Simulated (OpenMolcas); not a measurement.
# Nb³⁺: CASSCF and CASPT2 terms and fine-structure levels, part 2 of 3

Which level of Nb³⁺ lies lowest, and where do the others fall? The reference wave functions come first, then spin-orbit coupling, then second-order correlation under several settings.

OpenMolcas 26.06; ANO-R1, X2C, active space 2 electrons in 5 orbitals (4d), orbitals: per spin and parity.

## 6. CASPT2: IPEA 0.75, imaginary shift 0.4 (closed shells correlated: none)

The input, a.inp:

```
>>> COPY JOB001 $Project.JobIph
&CASPT2
Multistate=10 1 2 3 4 5 6 7 8 9 10
Frozen=9 9
IPEA=0.75
Imaginary=0.4
MaxIter=60
WThr=0.0 0.3 0.05
PrWF=0.5
NoMix
>>> COPY JOB002 $Project.JobIph
&CASPT2
Multistate=15 1 2 3 4 5 6 7 8 9 10 11 12 13 14 15
Frozen=9 9
IPEA=0.75
Imaginary=0.4
MaxIter=60
WThr=0.0 0.3 0.05
PrWF=0.5
NoMix
```

Run with:

```sh
> OMP_NUM_THREADS=1 MOLCAS_MEM=2252 MOLCAS_PROJECT=a pymolcas a.inp > a.log
```

The log of the run:

```text
Orbital specifications:
      -----------------------

      Symmetry species                           1   2
                                                ag  au
      Frozen orbitals                            9   9
      Inactive orbitals                          0   0
      Active orbitals                            5   0
      Secondary orbitals                         7  10
      Deleted orbitals                           0   0
      Number of basis functions                 21  19
Type of calculation                        MS-CASPT2
      Fock operator                              state-specific
      IPEA shift                                 0.75
      Real shift                                 0.00
      Imaginary shift                            0.40
      The input orbitals will be transformed to quasi-canonical
Reference energy:       -3815.6705432988
      E2 (Non-variational):      -0.0035297210
      Shift correction:          -0.0001066244
      E2 (Variational):          -0.0036363455
      Total energy:           -3815.6741796443
      Residual norm:              0.0000002604
      Reference weight:           0.99853
      Contributions to the CASPT2 correlation energy
      Active & Virtual Only:         -0.0035297210
      One Inactive Excited:           0.0000000000
      Two Inactive Excited:           0.0000000000
Reference energy:       -3815.6705432988
      E2 (Non-variational):      -0.0034746835
      Shift correction:          -0.0001011171
      E2 (Variational):          -0.0035758006
      Total energy:           -3815.6741190993
      Residual norm:              0.0000002559
      Reference weight:           0.99857
      Contributions to the CASPT2 correlation energy
      Active & Virtual Only:         -0.0034746835
      One Inactive Excited:           0.0000000000
      Two Inactive Excited:           0.0000000000
::    CASPT2 Root  1     Total energy:  -3815.67417964
::    CASPT2 Root  2     Total energy:  -3815.67411910
::    CASPT2 Root  3     Total energy:  -3815.67399589
::    CASPT2 Root  4     Total energy:  -3815.67401855
::    CASPT2 Root  5     Total energy:  -3815.67402367
::    CASPT2 Root  6     Total energy:  -3815.67408597
::    CASPT2 Root  7     Total energy:  -3815.67416295
::    CASPT2 Root  8     Total energy:  -3815.62661758
::    CASPT2 Root  9     Total energy:  -3815.62661758
::    CASPT2 Root 10     Total energy:  -3815.62661758
::    MS-CASPT2 Root  1     Total energy:  -3815.67417969
::    MS-CASPT2 Root  2     Total energy:  -3815.67416302
::    MS-CASPT2 Root  3     Total energy:  -3815.67411907
::    MS-CASPT2 Root  4     Total energy:  -3815.67408595
::    MS-CASPT2 Root  5     Total energy:  -3815.67402365
::    MS-CASPT2 Root  6     Total energy:  -3815.67401857
::    MS-CASPT2 Root  7     Total energy:  -3815.67399582
::    MS-CASPT2 Root  8     Total energy:  -3815.62661758
::    MS-CASPT2 Root  9     Total energy:  -3815.62661758
::    MS-CASPT2 Root 10     Total energy:  -3815.62661758
Orbital specifications:
      -----------------------

      Symmetry species                           1   2
                                                ag  au
      Frozen orbitals                            9   9
      Inactive orbitals                          0   0
      Active orbitals                            5   0
      Secondary orbitals                         7  10
      Deleted orbitals                           0   0
      Number of basis functions                 21  19
Type of calculation                        MS-CASPT2
      Fock operator                              state-specific
      IPEA shift                                 0.75
      Real shift                                 0.00
      Imaginary shift                            0.40
      The input orbitals will be transformed to quasi-canonical
Reference energy:       -3815.6254903435
      E2 (Non-variational):      -0.0095694620
      Shift correction:          -0.0008479131
      E2 (Variational):          -0.0104173751
      Total energy:           -3815.6359077186
      Residual norm:              0.0000001166
      Reference weight:           0.99504
      Contributions to the CASPT2 correlation energy
      Active & Virtual Only:         -0.0095694620
      One Inactive Excited:           0.0000000000
      Two Inactive Excited:           0.0000000000
Reference energy:       -3815.6254903435
      E2 (Non-variational):      -0.0095695170
      Shift correction:          -0.0008479835
      E2 (Variational):          -0.0104175005
      Total energy:           -3815.6359078440
      Residual norm:              0.0000001868
      Reference weight:           0.99504
      Contributions to the CASPT2 correlation energy
      Active & Virtual Only:         -0.0095695170
      One Inactive Excited:           0.0000000000
      Two Inactive Excited:           0.0000000000
::    CASPT2 Root  1     Total energy:  -3815.63590772
::    CASPT2 Root  2     Total energy:  -3815.63590784
::    CASPT2 Root  3     Total energy:  -3815.63590775
::    CASPT2 Root  4     Total energy:  -3815.63590776
::    CASPT2 Root  5     Total energy:  -3815.63590773
::    CASPT2 Root  6     Total energy:  -3815.60722262
::    CASPT2 Root  7     Total energy:  -3815.60723898
::    CASPT2 Root  8     Total energy:  -3815.60726084
::    CASPT2 Root  9     Total energy:  -3815.60706739
::    CASPT2 Root 10     Total energy:  -3815.60695299
::    CASPT2 Root 11     Total energy:  -3815.60712631
::    CASPT2 Root 12     Total energy:  -3815.60703654
::    CASPT2 Root 13     Total energy:  -3815.60720849
::    CASPT2 Root 14     Total energy:  -3815.60697487
::    CASPT2 Root 15     Total energy:  -3815.53025105
::    MS-CASPT2 Root  1     Total energy:  -3815.63590785
::    MS-CASPT2 Root  2     Total energy:  -3815.63590777
::    MS-CASPT2 Root  3     Total energy:  -3815.63590776
::    MS-CASPT2 Root  4     Total energy:  -3815.63590773
::    MS-CASPT2 Root  5     Total energy:  -3815.63590772
::    MS-CASPT2 Root  6     Total energy:  -3815.60726140
::    MS-CASPT2 Root  7     Total energy:  -3815.60723893
::    MS-CASPT2 Root  8     Total energy:  -3815.60722301
::    MS-CASPT2 Root  9     Total energy:  -3815.60720874
::    MS-CASPT2 Root 10     Total energy:  -3815.60712577
::    MS-CASPT2 Root 11     Total energy:  -3815.60706733
::    MS-CASPT2 Root 12     Total energy:  -3815.60703651
::    MS-CASPT2 Root 13     Total energy:  -3815.60697474
::    MS-CASPT2 Root 14     Total energy:  -3815.60695261
::    MS-CASPT2 Root 15     Total energy:  -3815.53025104
```

This run took 1.3 s in all on 1 thread of Arm Neoverse V1, shared host.

These are the single-state energies of the run (the lines without MS-).

Fine-structure levels, from the RASSI matrix with the averaged CASPT2 term energies on its diagonal:

```csv
Configuration,Term,J,E (cm-1),g,Leading %,Second
4d2,3F,2,0.0,0.670,99,
4d2,3F,3,1094,1.084,100,
4d2,3F,4,2380,1.250,100,
4d2,1D,2,9570,1.054,87,12 3P
4d2,3P,0,11070,,99,
4d2,3P,1,11510,1.501,100,
4d2,3P,2,12510,1.443,88,11 1D
4d2,1G,4,16150,1.001,100,
4d2,1S,0,33110,,99,
```

## 7. CASPT2: IPEA 0.1 (closed shells correlated: 3d 4s 4p)

The input, a.inp:

```
>>> COPY JOB001 $Project.JobIph
&CASPT2
Multistate=10 1 2 3 4 5 6 7 8 9 10
Frozen=3 6
IPEA=0.1
MaxIter=60
WThr=0.0 0.3 0.05
PrWF=0.5
NoMix
>>> COPY JOB002 $Project.JobIph
&CASPT2
Multistate=15 1 2 3 4 5 6 7 8 9 10 11 12 13 14 15
Frozen=3 6
IPEA=0.1
MaxIter=60
WThr=0.0 0.3 0.05
PrWF=0.5
NoMix
```

The log of the run:

```text
Orbital specifications:
      -----------------------

      Symmetry species                           1   2
                                                ag  au
      Frozen orbitals                            3   6
      Inactive orbitals                          6   3
      Active orbitals                            5   0
      Secondary orbitals                         7  10
      Deleted orbitals                           0   0
      Number of basis functions                 21  19
Type of calculation                        MS-CASPT2
      Fock operator                              state-specific
      IPEA shift                                 0.10
      Real shift                                 0.00
      Imaginary shift                            0.00
      The input orbitals will be transformed to quasi-canonical
Reference energy:       -3815.6705432988
      E2 (Non-variational):      -0.1790768295
      E2 (Variational):          -0.1790768256
      Total energy:           -3815.8496201243
      Residual norm:              0.0000000768
      Reference weight:           0.95750
      Contributions to the CASPT2 correlation energy
      Active & Virtual Only:         -0.0038130967
      One Inactive Excited:          -0.0632663349
      Two Inactive Excited:          -0.1119973979
Reference energy:       -3815.6705432988
      E2 (Non-variational):      -0.1784956781
      E2 (Variational):          -0.1784956747
      Total energy:           -3815.8490389734
      Residual norm:              0.0000000700
      Reference weight:           0.95782
      Contributions to the CASPT2 correlation energy
      Active & Virtual Only:         -0.0037464738
      One Inactive Excited:          -0.0629390567
      Two Inactive Excited:          -0.1118101476
::    CASPT2 Root  1     Total energy:  -3815.84962012
::    CASPT2 Root  2     Total energy:  -3815.84903897
::    CASPT2 Root  3     Total energy:  -3815.84780434
::    CASPT2 Root  4     Total energy:  -3815.84803745
::    CASPT2 Root  5     Total energy:  -3815.84808762
::    CASPT2 Root  6     Total energy:  -3815.84871617
::    CASPT2 Root  7     Total energy:  -3815.84947186
::    CASPT2 Root  8     Total energy:  -3815.80629201
::    CASPT2 Root  9     Total energy:  -3815.80629201
::    CASPT2 Root 10     Total energy:  -3815.80629201
::    MS-CASPT2 Root  1     Total energy:  -3815.84988933
::    MS-CASPT2 Root  2     Total energy:  -3815.84979430
::    MS-CASPT2 Root  3     Total energy:  -3815.84896005
::    MS-CASPT2 Root  4     Total energy:  -3815.84860967
::    MS-CASPT2 Root  5     Total energy:  -3815.84817181
::    MS-CASPT2 Root  6     Total energy:  -3815.84779562
::    MS-CASPT2 Root  7     Total energy:  -3815.84758140
::    MS-CASPT2 Root  8     Total energy:  -3815.80628910
::    MS-CASPT2 Root  9     Total energy:  -3815.80628182
::    MS-CASPT2 Root 10     Total energy:  -3815.80627945
Orbital specifications:
      -----------------------

      Symmetry species                           1   2
                                                ag  au
      Frozen orbitals                            3   6
      Inactive orbitals                          6   3
      Active orbitals                            5   0
      Secondary orbitals                         7  10
      Deleted orbitals                           0   0
      Number of basis functions                 21  19
Type of calculation                        MS-CASPT2
      Fock operator                              state-specific
      IPEA shift                                 0.10
      Real shift                                 0.00
      Imaginary shift                            0.00
      The input orbitals will be transformed to quasi-canonical
Reference energy:       -3815.6254903435
      E2 (Non-variational):      -0.1916186842
      E2 (Variational):          -0.1916186738
      Total energy:           -3815.8171090173
      Residual norm:              0.0000003211
      Reference weight:           0.93709
      Contributions to the CASPT2 correlation energy
      Active & Virtual Only:         -0.0133683299
      One Inactive Excited:          -0.0612890127
      Two Inactive Excited:          -0.1169613416
Reference energy:       -3815.6254903435
      E2 (Non-variational):      -0.1916249805
      E2 (Variational):          -0.1916249703
      Total energy:           -3815.8171153139
      Residual norm:              0.0000003225
      Reference weight:           0.93708
      Contributions to the CASPT2 correlation energy
      Active & Virtual Only:         -0.0133688906
      One Inactive Excited:          -0.0613166259
      Two Inactive Excited:          -0.1169394639
::    CASPT2 Root  1     Total energy:  -3815.81710902
::    CASPT2 Root  2     Total energy:  -3815.81711531
::    CASPT2 Root  3     Total energy:  -3815.81712591
::    CASPT2 Root  4     Total energy:  -3815.81712978
::    CASPT2 Root  5     Total energy:  -3815.81710943
::    CASPT2 Root  6     Total energy:  -3815.78842478
::    CASPT2 Root  7     Total energy:  -3815.78856767
::    CASPT2 Root  8     Total energy:  -3815.78871529
::    CASPT2 Root  9     Total energy:  -3815.78734256
::    CASPT2 Root 10     Total energy:  -3815.78652376
::    CASPT2 Root 11     Total energy:  -3815.78774440
::    CASPT2 Root 12     Total energy:  -3815.78713751
::    CASPT2 Root 13     Total energy:  -3815.78830455
::    CASPT2 Root 14     Total energy:  -3815.78668810
::    CASPT2 Root 15     Total energy:  -3815.70859225
::    MS-CASPT2 Root  1     Total energy:  -3815.81715634
::    MS-CASPT2 Root  2     Total energy:  -3815.81713828
::    MS-CASPT2 Root  3     Total energy:  -3815.81712748
::    MS-CASPT2 Root  4     Total energy:  -3815.81710552
::    MS-CASPT2 Root  5     Total energy:  -3815.81710433
::    MS-CASPT2 Root  6     Total energy:  -3815.78893595
::    MS-CASPT2 Root  7     Total energy:  -3815.78866518
::    MS-CASPT2 Root  8     Total energy:  -3815.78858874
::    MS-CASPT2 Root  9     Total energy:  -3815.78848598
::    MS-CASPT2 Root 10     Total energy:  -3815.78747898
::    MS-CASPT2 Root 11     Total energy:  -3815.78732145
::    MS-CASPT2 Root 12     Total energy:  -3815.78712016
::    MS-CASPT2 Root 13     Total energy:  -3815.78656222
::    MS-CASPT2 Root 14     Total energy:  -3815.78624931
::    MS-CASPT2 Root 15     Total energy:  -3815.70859043
```

This run: 2.7 s of run time, 1 thread of Arm Neoverse V1, shared host.

These are the single-state energies of the run (the lines without MS-).

Spin-free terms, from the roots grouped by L:

```
configuration  term  E (cm-1)  spread (cm-1)
          4d2    3F       0.0            399
          4d2    1D      6930              5
          4d2    3P      9300              0
          4d2    1G     13380            481
          4d2    1S     30750              0
```

Fine-structure levels, from the RASSI matrix with the averaged CASPT2 term energies on its diagonal:

| Configuration | Term | J | E (cm-1) | Leading % | Second |
| --- | --- | --- | --- | --- | --- |
| 4d2 | 3F | 2 | 0.0 | 99 |  |
| 4d2 | 3F | 3 | 1112 | 100 |  |
| 4d2 | 3F | 4 | 2400 | 100 |  |
| 4d2 | 1D | 2 | 8190 | 89 | 10 3P |
| 4d2 | 3P | 0 | 9970 | 99 |  |
| 4d2 | 3P | 1 | 10420 | 100 |  |
| 4d2 | 3P | 2 | 11380 | 90 | 9 1D |
| 4d2 | 1G | 4 | 14860 | 100 |  |
| 4d2 | 1S | 0 | 32300 | 99 |  |

(Part 2 of 3 ends here.)
